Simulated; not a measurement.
# AlCo2Si2: a trial structure relaxed, part 2 of 2

Aim: relax AlCo2Si2 from this start, structure listed in a database for this formula (P-3m1, No. 164), and see where it ends.

DFT r2SCAN, scalar-relativistic, plane waves, PAW. Earlier steps stand in the parts before.

**3. The relaxation**

input.yaml reads:

```yaml
crystal:
  lattice:
    - [3.8893973413, 0.0, 0.0]
    - [-1.9446986706, 3.3683169029, 0.0]
    - [0.0, 0.0, 4.58775416]
  atoms:
    - { symbol: Al, position: [0.0, 0.0, 0.0] }
    - { symbol: Co, position: [0.66666667, 0.33333333, 0.16210706] }
    - { symbol: Co, position: [0.33333333, 0.66666667, 0.83789294] }
    - { symbol: Si, position: [0.33333333, 0.66666667, 0.34807052] }
    - { symbol: Si, position: [0.66666667, 0.33333333, 0.65192948] }
basis:
  ecutwfc: 500
kpoints:
  mp_grid: { grid: [12, 12, 8] }
hamiltonian:
  xc: r2scan
scf:
  occupations: { method: gaussian, width: 0.1 }
output:
  forces: true
  stress: true
  eigenvalues: true
relax:
  adjacent_minimum: "off"
  f_tol: 0.01
  max_steps: 80
  cell: { stress_tol: 0.05 }
```

Run with:

```sh
dft run input.yaml --threads 1 --pin off --max-ram 2560MiB --backend cpu --events-out ev --progress --plain --runs-dir out
```

Log:

```text
Warning: RAYON_NUM_THREADS=1 ignored (pool sized by the plan → 1); use --threads N
Engine: dft, aarch64-unknown-linux-gnu
Pseudopotentials: kind: paw
Pseudopotential: Al, paw, valence charge 3, recommended cutoff 500 eV (meta_gga), Al.paw
Pseudopotential: Co, paw, valence charge 17, recommended cutoff 500 eV (meta_gga), Co.paw
Pseudopotential: Si, paw, valence charge 4, recommended cutoff 500 eV (meta_gga), Si.paw
Functional definition: r2SCAN
  parameter k0 = 0.174
  parameter k1 = 0.065
  parameter a1 = 4.9479
  exchange = r2scan_x(k0 = k0, k1 = k1, a1 = a1)
  correlation = r2scan_c
Crystal: 5 atoms, lattice volume = 60.103 Å³
Basis set: ecut = 500 eV, 1511 PW (Γ), exchange–correlation on 120×120×144 points (64 copies of the dense FFT grid, shifted against one another)
Bands: 28, of which v1, the nominal top of the filled ones, is band 23 counted from 1 (22 counted from 0)
Symmetry: 12 space group operations
Space group: P-3m1 (ITA 164), of the structure as read, at distance tolerance 3.9e-5 Å
k-points: 131 of 1152
Non-local potential: Al, projectors of the file, l = 0: 2, l = 1: 2, l = 2: 1
Non-local potential: Co, projectors of the file, l = 0: 3, l = 1: 2, l = 2: 3, l = 3: 1
Non-local potential: Si, projectors of the file, l = 0: 2, l = 1: 2, l = 2: 2
PAW form: soft (Blöchl's): semilocal exchange-correlation on the pseudo side does not see the compensation charge
PAW frozen core: Al, regenerated for the run's functional (the file was generated under x = pbe(κ = 0.804, μ = 0.2195149727645171), c = pbe(β = 0.06672455060314922))
PAW frozen core: Co, regenerated for the run's functional (the file was generated under x = pbe(κ = 0.804, μ = 0.2195149727645171), c = pbe(β = 0.06672455060314922))
PAW frozen core: Si, regenerated for the run's functional (the file was generated under x = pbe(κ = 0.804, μ = 0.2195149727645171), c = pbe(β = 0.06672455060314922))
PAW one-centre angular grid: Al, 302 points (default); XC on 160 Gauss nodes
PAW one-centre angular grid: Co, 590 points (default); XC on 160 Gauss nodes
PAW one-centre angular grid: Si, 302 points (default); XC on 160 Gauss nodes
Initial density: superposition of atomic densities (neutral atoms: chi_scale 0, normalization atom), corrected by the library's trained network
Initial wavefunctions: pseudopotential atomic-orbital guess
Functional: x = r2scan, c = r2scan; τ floored in thin density (d = 2e-4 eV/Å³)
SCF iter   1: F=—  HF=-12083.834809 eV  |F-HF|=—  |Δ(HF+E_count)|=         —  Δρ=3.09e-2  dr2=5.26e-1  dr2_τ=1.26e-1  ethr=1.77e-3  ⟨swp⟩=6.4  Hψ=17049  notcnv=0
preconditioner: auto → Kerker (q_TF=auto, 2.600 Å⁻¹)  [metal: Δε(μ)=0.018 eV  Ē_g=7.368 eV  σ=0.100 eV  W_gap=0.10  n_scr=20 (ndim 8)  ℏωp=25.8 eV  f_vac=0.001  D(μ)=1.50/eV (n_scr^D=8)]
SCF iter   2: F=—  HF=-12083.970833 eV  |F-HF|=—  |Δ(HF+E_count)|=   1.36e-1  Δρ=3.12e-2  dr2=3.25e-1  dr2_τ=1.91e-3  ethr=1.17e-3  ⟨swp⟩=3.0  Hψ=7702  notcnv=0  defer=157
SCF iter   3: F=—  HF=-12083.926729 eV  |F-HF|=—  |Δ(HF+E_count)|=   4.41e-2  Δρ=6.99e-3  dr2=4.48e-2  dr2_τ=2.83e-4  ethr=7.23e-4  ⟨swp⟩=2.0  Hψ=5294  notcnv=0  defer=157
SCF iter   4: F=—  HF=-12083.921476 eV  |F-HF|=—  |Δ(HF+E_count)|=   5.25e-3  Δρ=2.60e-3  dr2=3.79e-3  dr2_τ=4.21e-5  ethr=9.95e-5  ⟨swp⟩=1.3  Hψ=4740  notcnv=0  defer=157
SCF iter   5: F=—  HF=-12083.921463 eV  |F-HF|=—  |Δ(HF+E_count)|=   1.26e-5  Δρ=1.48e-3  dr2=7.93e-4  dr2_τ=2.13e-4  ethr=8.42e-6  ⟨swp⟩=2.0  Hψ=5350  notcnv=0  defer=157
SCF iter   6: F=—  HF=-12083.921411 eV  |F-HF|=—  |Δ(HF+E_count)|=   5.20e-5  Δρ=6.74e-4  dr2=1.90e-4  dr2_τ=6.21e-6  ethr=1.76e-6  ⟨swp⟩=2.0  Hψ=4850  notcnv=0  defer=157
SCF iter   7: F=—  HF=-12083.921446 eV  |F-HF|=—  |Δ(HF+E_count)|=   3.43e-5  Δρ=1.54e-4  dr2=1.54e-5  dr2_τ=1.05e-6  ethr=4.22e-7  ⟨swp⟩=2.1  Hψ=5271  notcnv=0  defer=156
SCF iter   8: F=—  HF=-12083.921450 eV  |F-HF|=—  |Δ(HF+E_count)|=   4.53e-6  Δρ=6.05e-5  dr2=1.89e-6  dr2_τ=2.76e-8  ethr=3.43e-8  ⟨swp⟩=2.3  Hψ=5559  notcnv=0  defer=156
SCF iter   9: F=—  HF=-12083.921450 eV  |F-HF|=—  |Δ(HF+E_count)|=   3.37e-8  Δρ=3.69e-5  dr2=6.28e-7  dr2_τ=8.47e-9  ethr=4.20e-9  ⟨swp⟩=2.0  Hψ=5230  notcnv=0  defer=156
SCF iter  10: F=—  HF=-12083.921450 eV  |F-HF|=—  |Δ(HF+E_count)|=   3.48e-8  Δρ=2.29e-5  dr2=2.17e-7  dr2_τ=7.90e-9  ethr=1.40e-9  ⟨swp⟩=1.0  Hψ=3512  notcnv=0  defer=156
SCF iter  11: F=-12083.921450 eV  HF=-12083.921450 eV  |F-HF|=1.69e-9  |Δ(HF+E_count)|=   2.02e-8  Δρ=2.41e-6  dr2=2.40e-9  dr2_τ=2.65e-10  ethr=2.22e-10  ⟨swp⟩=9.2  Hψ=15331  notcnv=0
SCF 1 converged in 11 iterations: F = -12083.921450 eV  dr2 = 2.40e-9
relax step   1: F+E_penalty+E_count = -12083.92144998 eV  Δ(F+E_penalty+E_count) = +0.000e0 eV  max|allowed force component| = 1.409e-2 eV/Å  Δτ_max = 0.0000 Å  P = +0.179 GPa  Ω = 60.103 Å³  (11 SCF iters, dr2 threshold 1.00e-7 eV, accepted)
Crystal: 5 atoms, lattice volume = 60.137 Å³
Initial density: handed on by an earlier stage of this run
Initial wavefunctions: those handed on with the density
iter 1 solved again at ethr=3.36e-8 eV; its pass at ethr=3.10e-3 eV (dr2=1.51e-5 eV) is discarded
SCF iter   1: F=—  HF=-12083.921487 eV  |F-HF|=—  |Δ(HF+E_count)|=         —  Δρ=1.58e-4  dr2=1.42e-5  dr2_τ=2.03e-4  ethr=3.36e-8  ⟨swp⟩=2.0  Hψ=18084  notcnv=0
preconditioner: auto → Kerker (q_TF=auto, 2.600 Å⁻¹)  [metal: Δε(μ)=0.021 eV  Ē_g=7.299 eV  σ=0.100 eV  W_gap=0.12  n_scr=20 (ndim 8)  ℏωp=25.8 eV  f_vac=0.001  D(μ)=1.57/eV (n_scr^D=8)]
SCF iter   2: F=—  HF=-12083.921559 eV  |F-HF|=—  |Δ(HF+E_count)|=   7.24e-5  Δρ=1.77e-4  dr2=1.11e-5  dr2_τ=2.16e-7  ethr=3.15e-8  ⟨swp⟩=2.0  Hψ=6607  notcnv=0
SCF iter   3: F=—  HF=-12083.921558 eV  |F-HF|=—  |Δ(HF+E_count)|=   9.99e-7  Δρ=6.68e-5  dr2=2.59e-6  dr2_τ=5.14e-8  ethr=2.46e-8  ⟨swp⟩=2.0  Hψ=4824  notcnv=0
SCF iter   4: F=—  HF=-12083.921558 eV  |F-HF|=—  |Δ(HF+E_count)|=   2.39e-7  Δρ=2.63e-5  dr2=4.62e-7  dr2_τ=1.94e-8  ethr=5.75e-9  ⟨swp⟩=1.0  Hψ=3671  notcnv=0
SCF iter   5: F=-12083.921558 eV  HF=-12083.921558 eV  |F-HF|=1.79e-8  |Δ(HF+E_count)|=   6.40e-8  Δρ=1.01e-5  dr2=4.77e-8  dr2_τ=1.04e-9  ethr=6.53e-10  ⟨swp⟩=4.2  Hψ=12238  notcnv=0
SCF 2 converged in 5 iterations: F = -12083.921558 eV  dr2 = 4.77e-8
relax step   2: F+E_penalty+E_count = -12083.92155808 eV  Δ(F+E_penalty+E_count) = -1.081e-4 eV  max|allowed force component| = 9.639e-3 eV/Å  Δτ_max = 0.0006 Å  P = +0.078 GPa  Ω = 60.137 Å³  energy of the carried Pulay correction = -1.132e-5 eV  (5 SCF iters, dr2 threshold 2.94e-7 eV, accepted)
Crystal: 5 atoms, lattice volume = 60.163 Å³
iter 1 solved again at ethr=1.12e-7 eV; its pass at ethr=3.10e-3 eV (dr2=5.03e-5 eV) is discarded
SCF iter   1: F=—  HF=-12083.921461 eV  |F-HF|=—  |Δ(HF+E_count)|=         —  Δρ=2.62e-4  dr2=4.88e-5  dr2_τ=4.82e-4  ethr=1.12e-7  ⟨swp⟩=2.0  Hψ=18050  notcnv=0
preconditioner: auto → Kerker (q_TF=auto, 2.599 Å⁻¹)  [metal: Δε(μ)=0.023 eV  Ē_g=7.297 eV  σ=0.100 eV  W_gap=0.13  n_scr=20 (ndim 8)  ℏωp=25.8 eV  f_vac=0.001  D(μ)=1.57/eV (n_scr^D=8)]
SCF iter   2: F=—  HF=-12083.921618 eV  |F-HF|=—  |Δ(HF+E_count)|=   1.57e-4  Δρ=2.51e-4  dr2=2.36e-5  dr2_τ=6.32e-7  ethr=1.08e-7  ⟨swp⟩=2.0  Hψ=6603  notcnv=0
SCF iter   3: F=—  HF=-12083.921616 eV  |F-HF|=—  |Δ(HF+E_count)|=   1.51e-6  Δρ=1.66e-4  dr2=1.60e-5  dr2_τ=1.04e-7  ethr=5.24e-8  ⟨swp⟩=2.0  Hψ=4968  notcnv=0
SCF iter   4: F=—  HF=-12083.921614 eV  |F-HF|=—  |Δ(HF+E_count)|=   2.08e-6  Δρ=3.23e-5  dr2=8.43e-7  dr2_τ=1.31e-7  ethr=3.55e-8  ⟨swp⟩=2.3  Hψ=4988  notcnv=0
SCF iter   5: F=—  HF=-12083.921614 eV  |F-HF|=—  |Δ(HF+E_count)|=   1.45e-7  Δρ=1.59e-5  dr2=8.69e-8  dr2_τ=7.27e-9  ethr=1.87e-9  ⟨swp⟩=2.1  Hψ=5294  notcnv=0
SCF iter   6: F=-12083.921614 eV  HF=-12083.921614 eV  |F-HF|=2.38e-8  |Δ(HF+E_count)|=  9.19e-10  Δρ=9.06e-6  dr2=3.54e-8  dr2_τ=9.40e-10  ethr=1.83e-10  ⟨swp⟩=4.3  Hψ=12175  notcnv=0
SCF 3 converged in 6 iterations: F = -12083.921614 eV  dr2 = 3.54e-8
relax step   3: F+E_penalty+E_count = -12083.92161408 eV  Δ(F+E_penalty+E_count) = -5.600e-5 eV  max|allowed force component| = 2.813e-3 eV/Å  Δτ_max = 0.0009 Å  P = +0.022 GPa  Ω = 60.163 Å³  energy of the carried Pulay correction = -1.979e-5 eV  (6 SCF iters, dr2 threshold 8.24e-8 eV, accepted)
Crystal: 5 atoms, lattice volume = 60.174 Å³
iter 1 solved again at ethr=3.45e-9 eV; its pass at ethr=3.10e-3 eV (dr2=1.55e-6 eV) is discarded
SCF iter   1: F=—  HF=-12083.921605 eV  |F-HF|=—  |Δ(HF+E_count)|=         —  Δρ=4.51e-5  dr2=1.54e-6  dr2_τ=2.06e-5  ethr=3.45e-9  ⟨swp⟩=2.0  Hψ=18049  notcnv=0
preconditioner: auto → Kerker (q_TF=auto, 2.599 Å⁻¹)  [metal: Δε(μ)=0.023 eV  Ē_g=7.296 eV  σ=0.100 eV  W_gap=0.13  n_scr=20 (ndim 8)  ℏωp=25.8 eV  f_vac=0.001  D(μ)=1.57/eV (n_scr^D=8)]
SCF iter   2: F=—  HF=-12083.921611 eV  |F-HF|=—  |Δ(HF+E_count)|=   6.76e-6  Δρ=4.42e-5  dr2=8.86e-7  dr2_τ=2.20e-8  ethr=3.43e-9  ⟨swp⟩=2.0  Hψ=6601  notcnv=0
SCF iter   3: F=—  HF=-12083.921611 eV  |F-HF|=—  |Δ(HF+E_count)|=   6.70e-8  Δρ=2.87e-5  dr2=5.02e-7  dr2_τ=4.00e-9  ethr=1.97e-9  ⟨swp⟩=2.0  Hψ=4909  notcnv=0
SCF iter   4: F=—  HF=-12083.921611 eV  |F-HF|=—  |Δ(HF+E_count)|=   7.56e-8  Δρ=5.74e-6  dr2=3.72e-8  dr2_τ=6.07e-9  ethr=1.11e-9  ⟨swp⟩=2.4  Hψ=4900  notcnv=0
SCF iter   5: F=-12083.921611 eV  HF=-12083.921611 eV  |F-HF|=1.94e-9  |Δ(HF+E_count)|=   8.68e-9  Δρ=2.49e-6  dr2=3.74e-9  dr2_τ=1.94e-10  ethr=1.57e-11  ⟨swp⟩=3.3  Hψ=15224  notcnv=0
SCF 4 converged in 5 iterations: F = -12083.921611 eV  dr2 = 3.74e-9
relax step   4: F+E_penalty+E_count = -12083.92161123 eV  Δ(F+E_penalty+E_count) = +2.850e-6 eV  max|allowed force component| = 2.421e-3 eV/Å  Δτ_max = 0.0002 Å  P = -0.019 GPa  Ω = 60.174 Å³  energy of the carried Pulay correction = -2.336e-5 eV  (5 SCF iters, dr2 threshold 7.08e-9 eV, accepted)
Initial wavefunctions: pseudopotential atomic-orbital guess (no wavefunctions were taken with the density)
iter 1 solved again at ethr=1.68e-6 eV; its pass at ethr=3.10e-3 eV (dr2=7.57e-4 eV) is discarded
SCF iter   1: F=—  HF=-12083.921628 eV  |F-HF|=—  |Δ(HF+E_count)|=         —  Δρ=8.27e-6  dr2=5.06e-9  dr2_τ=6.43e-9  ethr=1.68e-6  ⟨swp⟩=3.0  Hψ=25826  notcnv=0
eigensolver tolerance schedule: the retry pair's looser diagonalisation over-reported the residual by 149567.68 of it (diagonalisation noise at an unbounded share of the residual, at the tolerance the schedule requests for it); recorded, not acted on — ethr = c·dr2/N_el stays at c = 1.0e-1
SCF iter   2: F=—  HF=-12083.921633 eV  |F-HF|=—  |Δ(HF+E_count)|=   5.41e-6  Δρ=1.07e-5  dr2=3.84e-8  dr2_τ=2.21e-9  ethr=1.12e-11  ⟨swp⟩=3.9  Hψ=9863  notcnv=0
SCF iter   3: F=—  HF=-12083.921633 eV  |F-HF|=—  |Δ(HF+E_count)|=   1.60e-8  Δρ=3.22e-6  dr2=1.70e-9  dr2_τ=9.53e-10  ethr=1.12e-11  ⟨swp⟩=2.0  Hψ=6609  notcnv=0
SCF iter   4: F=—  HF=-12083.921633 eV  |F-HF|=—  |Δ(HF+E_count)|=   1.97e-8  Δρ=1.50e-6  dr2=9.25e-10  dr2_τ=8.83e-11  ethr=3.79e-12  ⟨swp⟩=2.5  Hψ=6081  notcnv=0
SCF iter   5: F=—  HF=-12083.921633 eV  |F-HF|=—  |Δ(HF+E_count)|=  2.06e-10  Δρ=5.11e-7  dr2=1.54e-10  dr2_τ=1.87e-12  ethr=2.05e-12  ⟨swp⟩=2.1  Hψ=5208  notcnv=0
SCF iter   6: F=-12083.921633 eV  HF=-12083.921633 eV  |F-HF|=1.82e-12  |Δ(HF+E_count)|=    0.00e0  Δρ=2.84e-7  dr2=2.71e-11  dr2_τ=1.46e-12  ethr=1.00e-12  ⟨swp⟩=4.1  Hψ=14483  notcnv=0
SCF 5 converged in 6 iterations: F = -12083.921633 eV  dr2 = 2.71e-11
relax step   5: F+E_penalty+E_count = -12083.92163340 eV  Δ(F+E_penalty+E_count) = -2.217e-5 eV  max|allowed force component| = 2.429e-3 eV/Å  Δτ_max = 0.0000 Å  P = -0.019 GPa  Ω = 60.174 Å³  stress off target by 3.07e-2 GPa  SCF on the basis re-selected at this cell (its energy is not comparable with the rows above)  (6 SCF iters)
basis re-selected at this cell: Δ(F+E_penalty+E_count) = -2.217e-5 eV, ΔP = +0.000 GPa vs the last step (what re-selecting the basis moved, of the pressure what is left beyond the Pulay correction that the steps carried, after the strain that the cell walked since its last selection, with what the two solves' SCF thresholds leave and, on support functions, any second-order correction that the steps lacked; it is no measure of the basis error at this ecutwfc). This SCF's stress stands 3.07e-2 GPa from its target on what of the cell is left free (relax.cell.stress_tol is 5.00e-2 GPa) and its largest allowed force component is 2.43e-3 eV/Å (relax.f_tol is 1.00e-2 eV/Å): within both
SCF converged after 6 iterations
Free energy (F): -12083.921633 eV
Harris-Foulkes:  -12083.921633 eV  (|F-HF|=1.82e-12)
Internal energy: -12083.913773 eV  (E = F + TS)
E sigma→0 (E₀):  -12083.917703 eV
Entropy (-TS):   -0.007861 eV (-1.572 meV/atom)
Fermi energy:    13.872010 eV
--- Per-component energies (eV) ---
  E_band       = -603.019767
  E_kinetic    = 1036.586821
  E_local      = -8110.525994  (includes V_loc(G=0)·N_el)
  E_nonlocal   = 971.962487
  E_hartree    = 3551.072914
  E_xc         = -462.803935
  E_vxc        = -603.634757  (∫ρ·V_xc dr)
  E_paw        = -4565.665768  (= ΣΔE_a)
  E_vpaw       = -1035.722879  (= ΣTr[D̂ρ^β])
  E_aug_tail   = 0.000083  (compensation charges beyond the density's cutoff)
  E_vtau       = 36.169163  (kinetic-family band-sum trace: ∫τ·v_τ [+ j·A + Jᵃ·Aᵃ] dr)
  E_ewald      = -4503.736994
  E_core_change = -0.803386  (= ΣΔE_core)
  E_smearing   = -0.007861  (= −TS)
  E_closure    = -0.000000  (closes the sum)
  Σ components = -12083.921633   (vs F -12083.921633, Δ=0.00e0)
--- Forces (eV/Å), atoms counted from 1 ---
  atom   1  Al    -0.00000000    -0.00000000     0.00000000
  atom   2  Co    -0.00000000     0.00000000     0.00242924
  atom   3  Co     0.00000000    -0.00000000    -0.00242924
  atom   4  Si    -0.00000000     0.00000000     0.00034367
  atom   5  Si     0.00000000    -0.00000000    -0.00034367
  max |Σ_I F_I| component: 9.25e-18 eV/Å
--- Stress (GPa, compression-positive) ---
       -0.012655       0.000000      -0.000000
        0.000000      -0.012655       0.000000
       -0.000000      -0.000000      -0.030734
  P = ⅓ Tr σ = -0.0187 GPa (-0.187 kbar)
--- Band table (eV; the first three rows and the last of 131) ---
  k-point 0: bands = ["-84.3342", "-84.3238", "-46.3105", "-46.2797", "-46.1755", "-46.1755", "-46.1388", "-46.1388", "0.3868", "6.2454", "7.3478", "9.7899", "9.7899", "10.4367", "10.4367", "11.2097", "11.2097", "12.1604", "12.6304", "12.6304", "12.7358", "14.5354", "14.5354", "17.1347", "17.2392", "17.2392", "18.1966", "19.8373"]
  k-point 1: bands = ["-84.3342", "-84.3238", "-46.3104", "-46.2800", "-46.1755", "-46.1755", "-46.1388", "-46.1388", "0.5036", "5.5041", "7.8992", "9.6944", "9.6944", "10.4564", "10.4564", "11.3146", "11.3146", "12.0129", "12.6680", "12.6680", "13.3061", "14.6033", "14.6033", "16.8481", "17.2618", "17.2618", "18.2324", "19.2793"]
  k-point 2: bands = ["-84.3341", "-84.3238", "-46.3102", "-46.2806", "-46.1755", "-46.1755", "-46.1389", "-46.1389", "0.8494", "4.3665", "8.5418", "9.5221", "9.5221", "10.4480", "10.4480", "11.5993", "11.5993", "11.8920", "12.7064", "12.7064", "14.5682", "14.8461", "14.8461", "16.2896", "17.3218", "17.3218", "18.2256", "18.2860"]
  k-point 130: bands = ["-84.3289", "-84.3289", "-46.2993", "-46.2993", "-46.1825", "-46.1543", "-46.1543", "-46.1336", "4.9737", "4.9737", "6.9896", "6.9896", "7.2872", "7.6588", "10.8963", "10.8963", "11.5604", "12.1316", "12.4197", "12.5318", "12.5318", "12.9664", "12.9664", "14.5068", "19.6554", "19.6783", "19.6783", "21.4089"]
--- Relaxed structure (4 steps of the walk, 4 accepted, 1 SCFs on fresh bases) ---
  F+E_penalty+E_count = -12083.92163340 eV   max|allowed force component| = 2.429e-3 eV/Å   (the final SCF, on the basis selected at the relaxed cell)
  cell:  # Å, volume = 60.1738 Å³
    - [3.893412446571074, -2.8897234422524908e-11, 2.9481403117370233e-34]
    - [-1.9467062232605112, 3.3717940861555222, -7.84025722365681e-35]
    - [8.881699152398336e-34, -1.127834813002963e-34, 4.583694224610776]
  atoms:
    - { symbol: Al, position: [3.2186335157339296e-35, 2.758460447430472e-46, 2.765856504760125e-35] }
    - { symbol: Co, position: [0.6666666666666666, 0.33333333333333337, 0.16173422227703435] }
    - { symbol: Co, position: [0.33333333333333337, 0.6666666666666669, 0.8382657777229658] }
    - { symbol: Si, position: [0.33333333333333337, 0.6666666666666669, 0.3482191167357363] }
    - { symbol: Si, position: [0.6666666666666666, 0.33333333333333337, 0.6517808832642636] }
```

Run time: 2.1 min. Hardware: 1 thread of Arm Neoverse V2, shared host; peak memory 0.65 GiB.

The steps of the relaxation:

| step | energy from step 1 (eV/cell) | largest force component (eV/Å) | pressure (GPa) | volume (Å³) |
| --- | --- | --- | --- | --- |
| 1 | 0.0000 | 0.0141 | 0.18 | 60.10 |
| 2 | -0.0001 | 0.0096 | 0.08 | 60.14 |
| 3 | -0.0002 | 0.0028 | 0.02 | 60.16 |
| 4 | -0.0002 | 0.0024 | -0.02 | 60.17 |
| 5 | -0.0002 | 0.0024 | -0.02 | 60.17 |

Step 1 is the start. Step 5 repeats the geometry before it on a plane-wave basis chosen anew for that cell, so its energy need not be comparable with the rows above.

|  | before | after | change |
| --- | --- | --- | --- |
| a (Å) | 3.889 | 3.893 | +0.1 % |
| b (Å) | 3.889 | 3.893 | +0.1 % |
| c (Å) | 4.588 | 4.584 | -0.1 % |
| volume (Å³/atom) | 12.02 | 12.03 | +0.1 % |
| shortest distance (Å) | 2.247 | 2.246 | 0.0 % |
| space group (0.01 Å) | P-3m1 | P-3m1 | same |

The run keeps the 12 symmetry operations of the start, so it could not have lowered the symmetry.

**4. Results**

What follows sums up all 2 parts. Changes of volume or cell count from the first structure of part 1.

Formation energies count from the elements, computed with the same settings in runs not shown here.

```
                          quantity                                                                       value
                              cell  a = 3.893 Å, b = 3.893 Å, c = 4.584 Å, α = 90.00°, β = 90.00°, γ = 120.00°
                       space group                                                             P-3m1 (No. 164)
                            volume                                                               12.03 Å³/atom
                   gap on the mesh                                                                none (metal)
formation energy from the elements                                                              -0.464 eV/atom
```

**Reading.** The space group stayed P-3m1, and from the first guess the volume went from 12.02 to 12.03 Å³/atom. With -0.46 eV/atom it lies under the elements, which doesn't yet make it stable against other compounds of them. A spin-polarised run here lost its starting moments, which speaks against magnetism, though one start doesn't rule it out.
